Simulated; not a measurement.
# LaSiPt: relaxation and properties, part 2 of 3

The task, for LaSiPt: relax cell and atoms and compute bands, density of states and charges.

DFT LDA, scalar-relativistic, plane waves, PAW. The steps go on from the part before.

### Step 3. The relaxation

input.yaml

```yaml
crystal:
  lattice:
    - [-2.13486249, 2.13486249, 7.30563825]
    - [2.13486249, -2.13486249, 7.30563825]
    - [2.13486249, 2.13486249, -7.30563825]
  atoms:
    - { symbol: La, position: [0.32996413, 0.32996413, 0.0] }
    - { symbol: La, position: [0.07996413, 0.57996413, 0.5] }
    - { symbol: Si, position: [0.74962576, 0.74962576, 0.0] }
    - { symbol: Si, position: [0.49962576, 0.99962576, 0.5] }
    - { symbol: Pt, position: [0.91740911, 0.91740911, 0.0] }
    - { symbol: Pt, position: [0.66740911, 0.16740911, 0.5] }
basis:
  ecutwfc: 420
kpoints:
  mp_grid: { grid: [12, 12, 12] }
hamiltonian:
  xc: lda
scf:
  occupations: { method: gaussian, width: 0.1 }
output:
  forces: true
  stress: true
  eigenvalues: true
relax:
  adjacent_minimum: "off"
  f_tol: 0.005
  max_steps: 80
  cell: { stress_tol: 0.05 }
```

Started as:

```sh
$ dft run input.yaml --threads 4 --pin off --max-ram 10240MiB --backend cpu --events-out ev --progress --plain --runs-dir out
```

What it wrote:

```text
Warning: RAYON_NUM_THREADS=4 ignored (pool sized by the plan → 4); use --threads N
basis.fft_grid_basis auto: the FFT boxes are laid along the combinations [[1, 0, 1], [0, 1, 1], [0, 0, 1]] of the cell's own vectors, 4.270, 4.270 and 7.905 Å long. The dense box has 30×30×54 points. Along the cell's own vectors, as sized, it would have 54×54×54, 3.24 times as many. Of the 8 symmetry operations that the crystal satisfies within crystal.symmetry.tolerance (time reversal apart; of a slab, those that keep its plane) the dense box along the cell's own vectors carries 8, and the one as laid loses 6 of those. basis.fft_grid_basis: typed keeps the cell's own vectors: state it where this run's energies or levels are differenced outside the engine with another run's, or held beside a run that keeps those vectors.
Engine: dft, x86_64-unknown-linux-gnu
Pseudopotentials: kind: paw
Pseudopotential: La, paw, valence charge 11, recommended cutoff 420 eV (normal), La.paw
Pseudopotential: Si, paw, valence charge 4, recommended cutoff 420 eV (normal), Si.paw
Pseudopotential: Pt, paw, valence charge 18, recommended cutoff 420 eV (normal), Pt.paw
Functional definition: SPW92
  exchange = slater_x
  correlation = pw_c
Crystal: 6 atoms, lattice volume = 133.186 Å³
Basis set: ecut = 420 eV, 2585 PW (Γ), FFT grids on a1+a3, a2+a3, a3
Bands: 40, of which v1, the nominal top of the filled ones, is band 33 counted from 1 (32 counted from 0)
Symmetry: 8 space group operations
Space group: I41md (ITA 109), of the structure as read, at distance tolerance 5.1e-5 Å
k-points: 163 of 1728 (time reversal used)
Non-local potential: La, projectors of the file, l = 0: 3, l = 1: 2, l = 2: 2, l = 3: 3
Non-local potential: Si, projectors of the file, l = 0: 2, l = 1: 2, l = 2: 2
Non-local potential: Pt, projectors of the file, l = 0: 3, l = 1: 2, l = 2: 2, l = 3: 1
PAW form: soft (Blöchl's): semilocal exchange-correlation on the pseudo side does not see the compensation charge
PAW frozen core: La, regenerated for the run's functional, and the local potential with it (the file was generated under x = pbe(κ = 0.804, μ = 0.2195149727645171), c = pbe(β = 0.06672455060314922))
PAW frozen core: Si, regenerated for the run's functional, and the local potential with it (the file was generated under x = pbe(κ = 0.804, μ = 0.2195149727645171), c = pbe(β = 0.06672455060314922))
PAW frozen core: Pt, regenerated for the run's functional, and the local potential with it (the file was generated under x = pbe(κ = 0.804, μ = 0.2195149727645171), c = pbe(β = 0.06672455060314922))
PAW one-centre angular grid: La, 590 points (default); XC on 64 Gauss nodes
PAW one-centre angular grid: Si, 110 points (default); XC on 64 Gauss nodes
PAW one-centre angular grid: Pt, 590 points (default); XC on 64 Gauss nodes
Initial density: superposition of atomic densities (neutral atoms: chi_scale 0, normalization atom), corrected by the library's trained network
Initial wavefunctions: pseudopotential atomic-orbital guess
Functional: x = slater, c = lda
SCF iter   1: F=—  HF=-37866.370845 eV  |F-HF|=—  |Δ(HF+E_count)|=         —  Δρ=5.28e-3  dr2=2.30e-2  ethr=1.77e-3  ⟨swp⟩=6.9  Hψ=27173  notcnv=0
preconditioner: auto → Kerker (q_TF=auto, 2.427 Å⁻¹)  [metal: Δε(μ)=0.013 eV  Ē_g=8.335 eV  σ=0.100 eV  W_gap=0.08  n_scr=32 (ndim 8)  ℏωp=21.8 eV  f_vac=0.000  D(μ)=3.67/eV (n_scr^D=24)]
SCF iter   2: F=—  HF=-37866.367587 eV  |F-HF|=—  |Δ(HF+E_count)|=   3.26e-3  Δρ=2.79e-3  dr2=5.64e-3  ethr=3.49e-5  ⟨swp⟩=2.9  Hψ=14677  notcnv=0  defer=279
SCF iter   3: F=—  HF=-37866.366613 eV  |F-HF|=—  |Δ(HF+E_count)|=   9.74e-4  Δρ=8.58e-4  dr2=1.14e-3  ethr=8.55e-6  ⟨swp⟩=3.5  Hψ=12320  notcnv=0  defer=279
SCF iter   4: F=—  HF=-37866.366462 eV  |F-HF|=—  |Δ(HF+E_count)|=   1.51e-4  Δρ=2.37e-4  dr2=8.97e-5  ethr=1.72e-6  ⟨swp⟩=2.0  Hψ=9104  notcnv=0  defer=279
SCF iter   5: F=—  HF=-37866.366455 eV  |F-HF|=—  |Δ(HF+E_count)|=   7.20e-6  Δρ=6.26e-5  dr2=8.75e-6  ethr=1.36e-7  ⟨swp⟩=2.3  Hψ=10088  notcnv=0  defer=279
SCF iter   6: F=—  HF=-37866.366453 eV  |F-HF|=—  |Δ(HF+E_count)|=   1.91e-6  Δρ=1.57e-5  dr2=5.22e-7  ethr=1.33e-8  ⟨swp⟩=2.0  Hψ=10042  notcnv=0  defer=279
SCF iter   7: F=-37866.366453 eV  HF=-37866.366453 eV  |F-HF|=1.10e-8  |Δ(HF+E_count)|=   1.07e-7  Δρ=3.66e-6  dr2=2.70e-8  ethr=1.52e-10  ⟨swp⟩=15.6  Hψ=38510  notcnv=0
SCF 1 converged in 7 iterations: F = -37866.366453 eV  dr2 = 2.70e-8
relax step   1: F+E_penalty+E_count = -37866.36645290 eV  Δ(F+E_penalty+E_count) = +0.000e0 eV  max|allowed force component| = 2.632e-2 eV/Å  Δτ_max = 0.0000 Å  P = -5.495 GPa  Ω = 133.186 Å³  (7 SCF iters, dr2 threshold 1.00e-7 eV, accepted)
Crystal: 6 atoms, lattice volume = 122.273 Å³
Basis set: ecut = 420 eV, 2363 PW (Γ), FFT grids on a1+a3, a2+a3, a3
Initial density: handed on by an earlier stage of this run
Initial wavefunctions: those handed on with the density
iter 1 solved again at ethr=7.96e-4 eV; its pass at ethr=3.10e-3 eV (dr2=5.25e-1 eV) is discarded
SCF iter   1: F=—  HF=-37866.521573 eV  |F-HF|=—  |Δ(HF+E_count)|=         —  Δρ=1.48e-2  dr2=5.52e-1  ethr=7.96e-4  ⟨swp⟩=1.9  Hψ=38575  notcnv=0
preconditioner: auto → Kerker (q_TF=auto, 2.462 Å⁻¹)  [metal: Δε(μ)=0.006 eV  Ē_g=8.531 eV  σ=0.100 eV  W_gap=0.04  n_scr=32 (ndim 8)  ℏωp=22.8 eV  f_vac=0.000  D(μ)=3.32/eV (n_scr^D=24)]
SCF iter   2: F=—  HF=-37866.415989 eV  |F-HF|=—  |Δ(HF+E_count)|=   1.06e-1  Δρ=4.27e-3  dr2=1.78e-2  ethr=7.96e-4  ⟨swp⟩=3.5  Hψ=11012  notcnv=0
SCF iter   3: F=—  HF=-37866.412899 eV  |F-HF|=—  |Δ(HF+E_count)|=   3.09e-3  Δρ=2.35e-3  dr2=6.22e-3  ethr=2.70e-5  ⟨swp⟩=2.0  Hψ=9058  notcnv=0  defer=11
SCF iter   4: F=—  HF=-37866.411167 eV  |F-HF|=—  |Δ(HF+E_count)|=   1.73e-3  Δρ=2.77e-4  dr2=1.55e-4  ethr=9.42e-6  ⟨swp⟩=2.1  Hψ=11349  notcnv=0  defer=11
SCF iter   5: F=—  HF=-37866.411134 eV  |F-HF|=—  |Δ(HF+E_count)|=   3.32e-5  Δρ=6.15e-5  dr2=9.29e-6  ethr=2.34e-7  ⟨swp⟩=2.3  Hψ=11392  notcnv=0  defer=11
SCF iter   6: F=—  HF=-37866.411132 eV  |F-HF|=—  |Δ(HF+E_count)|=   2.53e-6  Δρ=1.88e-5  dr2=7.02e-7  ethr=9.09e-10  ⟨swp⟩=12.6  Hψ=40137  notcnv=0
SCF iter   7: F=-37866.411131 eV  HF=-37866.411132 eV  |F-HF|=4.47e-8  |Δ(HF+E_count)|=   1.42e-7  Δρ=5.31e-6  dr2=6.19e-8  ethr=9.09e-10  ⟨swp⟩=6.0  Hψ=27487  notcnv=0
SCF 2 converged in 7 iterations: F = -37866.411131 eV  dr2 = 6.19e-8
relax step   2: F+E_penalty+E_count = -37866.41113147 eV  Δ(F+E_penalty+E_count) = -4.468e-2 eV  max|allowed force component| = 5.292e-2 eV/Å  Δτ_max = 0.0059 Å  P = +4.907 GPa  Ω = 122.273 Å³  energy of the carried Pulay correction = +1.784e-3 eV  (7 SCF iters, dr2 threshold 6.00e-7 eV, accepted)
Crystal: 6 atoms, lattice volume = 127.258 Å³
Basis set: ecut = 420 eV, 2461 PW (Γ), FFT grids on a1+a3, a2+a3, a3
iter 1 solved again at ethr=1.78e-4 eV; its pass at ethr=3.10e-3 eV (dr2=1.18e-1 eV) is discarded
SCF iter   1: F=—  HF=-37866.505993 eV  |F-HF|=—  |Δ(HF+E_count)|=         —  Δρ=6.81e-3  dr2=1.24e-1  ethr=1.78e-4  ⟨swp⟩=1.0  Hψ=37831  notcnv=0
preconditioner: auto → Kerker (q_TF=auto, 2.446 Å⁻¹)  [metal: Δε(μ)=0.012 eV  Ē_g=8.597 eV  σ=0.100 eV  W_gap=0.07  n_scr=32 (ndim 8)  ℏωp=22.3 eV  f_vac=0.000  D(μ)=3.47/eV (n_scr^D=24)]
SCF iter   2: F=—  HF=-37866.481578 eV  |F-HF|=—  |Δ(HF+E_count)|=   2.44e-2  Δρ=2.11e-3  dr2=5.37e-3  ethr=1.78e-4  ⟨swp⟩=3.0  Hψ=10485  notcnv=0
SCF iter   3: F=—  HF=-37866.480559 eV  |F-HF|=—  |Δ(HF+E_count)|=   1.02e-3  Δρ=1.14e-3  dr2=1.74e-3  ethr=8.14e-6  ⟨swp⟩=2.1  Hψ=8482  notcnv=0
SCF iter   4: F=—  HF=-37866.480048 eV  |F-HF|=—  |Δ(HF+E_count)|=   5.10e-4  Δρ=1.45e-4  dr2=4.25e-5  ethr=2.64e-6  ⟨swp⟩=2.0  Hψ=11190  notcnv=0
SCF iter   5: F=—  HF=-37866.480042 eV  |F-HF|=—  |Δ(HF+E_count)|=   6.00e-6  Δρ=3.86e-5  dr2=3.48e-6  ethr=6.45e-8  ⟨swp⟩=2.6  Hψ=11084  notcnv=0
SCF iter   6: F=-37866.480042 eV  HF=-37866.480042 eV  |F-HF|=1.05e-7  |Δ(HF+E_count)|=   7.81e-7  Δρ=1.08e-5  dr2=2.37e-7  ethr=9.09e-10  ⟨swp⟩=11.0  Hψ=38722  notcnv=0
SCF 3 converged in 6 iterations: F = -37866.480042 eV  dr2 = 2.37e-7
relax step   3: F+E_penalty+E_count = -37866.48004152 eV  Δ(F+E_penalty+E_count) = -6.891e-2 eV  max|allowed force component| = 9.962e-3 eV/Å  Δτ_max = 0.0063 Å  P = -0.389 GPa  Ω = 127.258 Å³  energy of the carried Pulay correction = +9.503e-4 eV  (6 SCF iters, dr2 threshold 6.00e-7 eV, accepted)
Crystal: 6 atoms, lattice volume = 126.909 Å³
Basis set: ecut = 420 eV, 2453 PW (Γ), FFT grids on a1+a3, a2+a3, a3
iter 1 solved again at ethr=7.81e-7 eV; its pass at ethr=3.10e-3 eV (dr2=5.16e-4 eV) is discarded
SCF iter   1: F=—  HF=-37866.480799 eV  |F-HF|=—  |Δ(HF+E_count)|=         —  Δρ=5.18e-4  dr2=6.75e-4  ethr=7.81e-7  ⟨swp⟩=2.2  Hψ=37422  notcnv=0
preconditioner: auto → Kerker (q_TF=auto, 2.447 Å⁻¹)  [metal: Δε(μ)=0.009 eV  Ē_g=8.534 eV  σ=0.100 eV  W_gap=0.05  n_scr=32 (ndim 8)  ℏωp=22.4 eV  f_vac=0.000  D(μ)=3.51/eV (n_scr^D=24)]
SCF iter   2: F=—  HF=-37866.480671 eV  |F-HF|=—  |Δ(HF+E_count)|=   1.28e-4  Δρ=1.72e-4  dr2=2.70e-5  ethr=7.81e-7  ⟨swp⟩=2.0  Hψ=8973  notcnv=0
SCF iter   3: F=—  HF=-37866.480666 eV  |F-HF|=—  |Δ(HF+E_count)|=   5.43e-6  Δρ=8.84e-5  dr2=9.08e-6  ethr=4.10e-8  ⟨swp⟩=2.0  Hψ=9029  notcnv=0
SCF iter   4: F=-37866.480663 eV  HF=-37866.480663 eV  |F-HF|=1.45e-7  |Δ(HF+E_count)|=   2.81e-6  Δρ=1.22e-5  dr2=2.67e-7  ethr=9.09e-10  ⟨swp⟩=7.4  Hψ=37662  notcnv=0
SCF 4 converged in 4 iterations: F = -37866.480663 eV  dr2 = 2.67e-7
relax step   4: F+E_penalty+E_count = -37866.48066281 eV  Δ(F+E_penalty+E_count) = -6.213e-4 eV  max|allowed force component| = 4.743e-3 eV/Å  Δτ_max = 0.0011 Å  P = -0.035 GPa  Ω = 126.909 Å³  energy of the carried Pulay correction = +1.008e-3 eV  (4 SCF iters, dr2 threshold 6.00e-7 eV, accepted)
Crystal: 6 atoms, lattice volume = 126.887 Å³
iter 1 solved again at ethr=5.14e-8 eV; its pass at ethr=3.10e-3 eV (dr2=3.39e-5 eV) is discarded
SCF iter   1: F=—  HF=-37866.480716 eV  |F-HF|=—  |Δ(HF+E_count)|=         —  Δρ=1.73e-4  dr2=3.27e-5  ethr=5.14e-8  ⟨swp⟩=2.6  Hψ=37104  notcnv=0
preconditioner: auto → Kerker (q_TF=auto, 2.447 Å⁻¹)  [metal: Δε(μ)=0.011 eV  Ē_g=8.539 eV  σ=0.100 eV  W_gap=0.06  n_scr=32 (ndim 8)  ℏωp=22.4 eV  f_vac=0.000  D(μ)=3.52/eV (n_scr^D=24)]
SCF iter   2: F=—  HF=-37866.480714 eV  |F-HF|=—  |Δ(HF+E_count)|=   1.53e-6  Δρ=9.64e-5  dr2=1.07e-5  ethr=4.96e-8  ⟨swp⟩=2.1  Hψ=9710  notcnv=0
SCF iter   3: F=—  HF=-37866.480704 eV  |F-HF|=—  |Δ(HF+E_count)|=   1.04e-5  Δρ=2.88e-5  dr2=1.89e-6  ethr=1.63e-8  ⟨swp⟩=2.7  Hψ=11482  notcnv=0
SCF iter   4: F=—  HF=-37866.480704 eV  |F-HF|=—  |Δ(HF+E_count)|=   4.33e-7  Δρ=8.27e-6  dr2=1.27e-7  ethr=2.86e-9  ⟨swp⟩=2.0  Hψ=9292  notcnv=0
SCF iter   5: F=-37866.480704 eV  HF=-37866.480704 eV  |F-HF|=3.78e-10  |Δ(HF+E_count)|=   3.25e-8  Δρ=1.34e-6  dr2=2.25e-9  ethr=3.50e-11  ⟨swp⟩=7.8  Hψ=33903  notcnv=0
SCF 5 converged in 5 iterations: F = -37866.480704 eV  dr2 = 2.25e-9
relax step   5: F+E_penalty+E_count = -37866.48070363 eV  Δ(F+E_penalty+E_count) = -4.082e-5 eV  max|allowed force component| = 1.124e-3 eV/Å  Δτ_max = 0.0013 Å  P = +0.000 GPa  Ω = 126.887 Å³  energy of the carried Pulay correction = +1.011e-3 eV  (5 SCF iters, dr2 threshold 2.31e-8 eV, accepted)
Initial wavefunctions: pseudopotential atomic-orbital guess (no wavefunctions were taken with the density)
iter 1 solved again at ethr=4.03e-7 eV; its pass at ethr=3.10e-3 eV (dr2=2.66e-4 eV) is discarded
SCF iter   1: F=—  HF=-37866.479756 eV  |F-HF|=—  |Δ(HF+E_count)|=         —  Δρ=5.64e-5  dr2=5.91e-7  ethr=4.03e-7  ⟨swp⟩=3.8  Hψ=47089  notcnv=0
preconditioner: auto → Kerker (q_TF=auto, 2.447 Å⁻¹)  [metal: Δε(μ)=0.011 eV  Ē_g=8.540 eV  σ=0.100 eV  W_gap=0.06  n_scr=32 (ndim 8)  ℏωp=22.4 eV  f_vac=0.000  D(μ)=3.52/eV (n_scr^D=24)]
SCF iter   2: F=—  HF=-37866.479756 eV  |F-HF|=—  |Δ(HF+E_count)|=   1.63e-7  Δρ=2.89e-5  dr2=1.48e-7  ethr=8.95e-10  ⟨swp⟩=2.6  Hψ=11997  notcnv=0
SCF iter   3: F=—  HF=-37866.479756 eV  |F-HF|=—  |Δ(HF+E_count)|=   4.83e-8  Δρ=3.50e-6  dr2=9.88e-9  ethr=2.24e-10  ⟨swp⟩=2.6  Hψ=11502  notcnv=0
SCF iter   4: F=—  HF=-37866.479756 eV  |F-HF|=—  |Δ(HF+E_count)|=  6.18e-10  Δρ=5.35e-7  dr2=1.68e-10  ethr=1.50e-11  ⟨swp⟩=2.0  Hψ=11436  notcnv=0
SCF iter   5: F=-37866.479756 eV  HF=-37866.479756 eV  |F-HF|=3.64e-11  |Δ(HF+E_count)|=  3.64e-11  Δρ=1.11e-7  dr2=2.84e-11  ethr=1.00e-12  ⟨swp⟩=11.7  Hψ=33343  notcnv=0
SCF 6 converged in 5 iterations: F = -37866.479756 eV  dr2 = 2.84e-11
relax step   6: F+E_penalty+E_count = -37866.47975632 eV  Δ(F+E_penalty+E_count) = +9.473e-4 eV  max|allowed force component| = 1.099e-3 eV/Å  Δτ_max = 0.0000 Å  P = -0.002 GPa  Ω = 126.887 Å³  stress off target by 6.20e-3 GPa  SCF on the basis re-selected at this cell (its energy is not comparable with the rows above)  (5 SCF iters)
basis re-selected at this cell: Δ(F+E_penalty+E_count) = +9.473e-4 eV, ΔP = -0.003 GPa vs the last step (what re-selecting the basis moved, of the pressure what is left beyond the Pulay correction that the steps carried, after the strain that the cell walked since its last selection, with what the two solves' SCF thresholds leave and, on support functions, any second-order correction that the steps lacked; it is no measure of the basis error at this ecutwfc). This SCF's stress stands 6.20e-3 GPa from its target on what of the cell is left free (relax.cell.stress_tol is 5.00e-2 GPa) and its largest allowed force component is 1.10e-3 eV/Å (relax.f_tol is 5.00e-3 eV/Å): within both
SCF converged after 5 iterations
Free energy (F): -37866.479756 eV
Harris-Foulkes:  -37866.479756 eV  (|F-HF|=3.64e-11)
Internal energy: -37866.462153 eV  (E = F + TS)
E sigma→0 (E₀):  -37866.470955 eV
Entropy (-TS):   -0.017604 eV (-2.934 meV/atom)
Fermi energy:    13.918697 eV
--- Per-component energies (eV) ---
  E_band       = -562.154078
  E_kinetic    = 1752.498746
  E_local      = -5518.282262  (includes V_loc(G=0)·N_el)
  E_nonlocal   = 664.015575
  E_hartree    = 2137.649266
  E_xc         = -913.131523
  E_vxc        = -1002.325182  (∫ρ·V_xc dr)
  E_paw        = -29816.820908  (= ΣΔE_a)
  E_vpaw       = -733.360165  (= ΣTr[D̂ρ^β])
  E_aug_tail   = 0.000370  (compensation charges beyond the density's cutoff)
  E_ewald      = -6174.133250
  E_core_change = 1.741833  (= ΣΔE_core)
  E_smearing   = -0.017604  (= −TS)
  E_closure    = 0.000000  (closes the sum)
  Σ components = -37866.479756   (vs F -37866.479756, Δ=0.00e0)
--- Forces (eV/Å), atoms counted from 1 ---
  atom   1  La     0.00000000    -0.00000000     0.00109812
  atom   2  La    -0.00000000     0.00000000     0.00109812
  atom   3  Si    -0.00000000     0.00000000    -0.00030457
  atom   4  Si     0.00000000     0.00000000    -0.00030457
  atom   5  Pt     0.00000000     0.00000000    -0.00079659
  atom   6  Pt     0.00000000     0.00000000    -0.00079659
  max |Σ_I F_I| component: 6.08e-6 eV/Å
--- Stress (GPa, compression-positive) ---
       -0.000211       0.000000       0.000000
        0.000000      -0.000211       0.000000
        0.000000      -0.000000      -0.006201
  P = ⅓ Tr σ = -0.0022 GPa (-0.022 kbar)
--- Band table (eV; the first three rows and the last of 163) ---
  k-point 0: bands = ["-84.8762", "-84.8761", "-39.0704", "-39.0680", "-39.0617", "-39.0617", "-38.8943", "-38.8943", "-18.3370", "-18.2907", "-2.4887", "-1.9810", "-1.9810", "-1.9288", "-1.9288", "-1.8886", "4.2698", "6.0208", "8.5425", "8.7010", "9.3398", "9.3398", "9.8093", "9.9448", "10.2233", "10.3054", "10.3054", "10.5037", "10.9755", "13.4830", "13.4830", "14.0869", "14.2932", "14.2932", "14.5126", "14.6150", "16.0653", "16.0653", "16.1634", "16.2431"]
  k-point 1: bands = ["-84.8762", "-84.8761", "-39.0704", "-39.0680", "-39.0618", "-39.0618", "-38.8944", "-38.8944", "-18.3332", "-18.2890", "-2.4667", "-2.0171", "-2.0039", "-1.9694", "-1.9532", "-1.8822", "4.4270", "6.0227", "8.5989", "8.7481", "9.2518", "9.4049", "9.8443", "9.8827", "10.1333", "10.3437", "10.4689", "10.5409", "10.9294", "13.0079", "13.3787", "13.9521", "14.0066", "14.5494", "14.7536", "14.8114", "15.9616", "16.0545", "16.1572", "16.2270"]
  k-point 2: bands = ["-84.8762", "-84.8761", "-39.0702", "-39.0681", "-39.0621", "-39.0621", "-38.8946", "-38.8946", "-18.3229", "-18.2846", "-2.4084", "-2.1087", "-2.0635", "-2.0533", "-2.0145", "-1.8814", "4.8178", "6.0273", "8.6798", "8.8730", "9.0966", "9.6021", "9.8056", "9.9057", "10.1786", "10.3508", "10.4767", "10.6292", "11.0157", "12.4982", "12.7488", "13.4710", "13.9670", "14.5816", "15.0994", "15.3546", "15.7406", "16.0211", "16.0658", "16.1473"]
  k-point 162: bands = ["-84.8762", "-84.8762", "-39.0692", "-39.0692", "-39.0617", "-39.0617", "-38.8943", "-38.8943", "-18.3139", "-18.3139", "-2.2076", "-2.2076", "-2.0004", "-2.0004", "-1.9087", "-1.9087", "5.0604", "5.0604", "8.6079", "8.6079", "9.2486", "9.2486", "9.9819", "9.9819", "10.3583", "10.3583", "10.4241", "10.4241", "12.1952", "12.1952", "13.5110", "13.5110", "14.2777", "14.2777", "14.6818", "14.6818", "16.0795", "16.0795", "16.2472", "16.2472"]
--- Relaxed structure (5 steps of the walk, 5 accepted, 1 SCFs on fresh bases) ---
  F+E_penalty+E_count = -37866.47975632 eV   max|allowed force component| = 1.099e-3 eV/Å   (the final SCF, on the basis selected at the relaxed cell)
  cell:  # Å, volume = 126.8868 Å³
    - [-2.101647548252602, 2.101647548252602, 7.1818539762154865]
    - [2.101647548252602, -2.101647548252602, 7.1818539762154865]
    - [2.101647548252602, 2.101647548252602, -7.1818539762154865]
  atoms:
    - { symbol: La, position: [0.32980007471588596, 0.32980007471588596, -1.797529865715929e-33] }
    - { symbol: La, position: [0.07980007471588581, 0.5798000747158858, 0.5] }
    - { symbol: Si, position: [0.7496127511802197, 0.7496127511802197, -2.4038804176353633e-34] }
    - { symbol: Si, position: [0.4996127511802197, 0.9996127511802197, 0.5] }
    - { symbol: Pt, position: [0.9175861741038943, 0.9175861741038943, 3.3741799611333716e-34] }
    - { symbol: Pt, position: [0.6675861741038944, 0.1675861741038944, 0.5] }
```

Run time: 2 min. Hardware: 4 threads of Intel Xeon Platinum 8375C at 2.90GHz (Ice Lake), shared host; peak memory 0.98 GiB.

The steps of the relaxation:

| step | E - E(step 1) (eV/cell) | largest force component (eV/Å) | pressure (GPa) | volume (Å³) |
| --- | --- | --- | --- | --- |
| 1 | 0.0000 | 0.0263 | -5.49 | 133.19 |
| 2 | -0.0447 | 0.0529 | 4.91 | 122.27 |
| 3 | -0.1136 | 0.0100 | -0.39 | 127.26 |
| 4 | -0.1142 | 0.0047 | -0.04 | 126.91 |
| 5 | -0.1143 | 0.0011 | 0.00 | 126.89 |
| 6 | -0.1133 | 0.0011 | 0.00 | 126.89 |

Step 1 is the start. Step 6 repeats the geometry before it on a plane-wave basis chosen anew for that cell, so its energy need not be comparable with the rows above.

Lengths and angles in the start's conventional setting:

|  | before | after | change |
| --- | --- | --- | --- |
| a (Å) | 4.270 | 4.203 | -1.6 % |
| b (Å) | 4.270 | 4.203 | -1.6 % |
| c (Å) | 14.611 | 14.364 | -1.7 % |
| volume (Å³/atom) | 22.20 | 21.15 | -4.7 % |
| shortest distance (Å) | 2.450 | 2.409 | -1.6 % |
| space group (0.01 Å) | I4_1md | I4_1md | same |

The run keeps the 8 symmetry operations of the start, so it could not have lowered the symmetry.

(Part 2 of 3 ends here.)
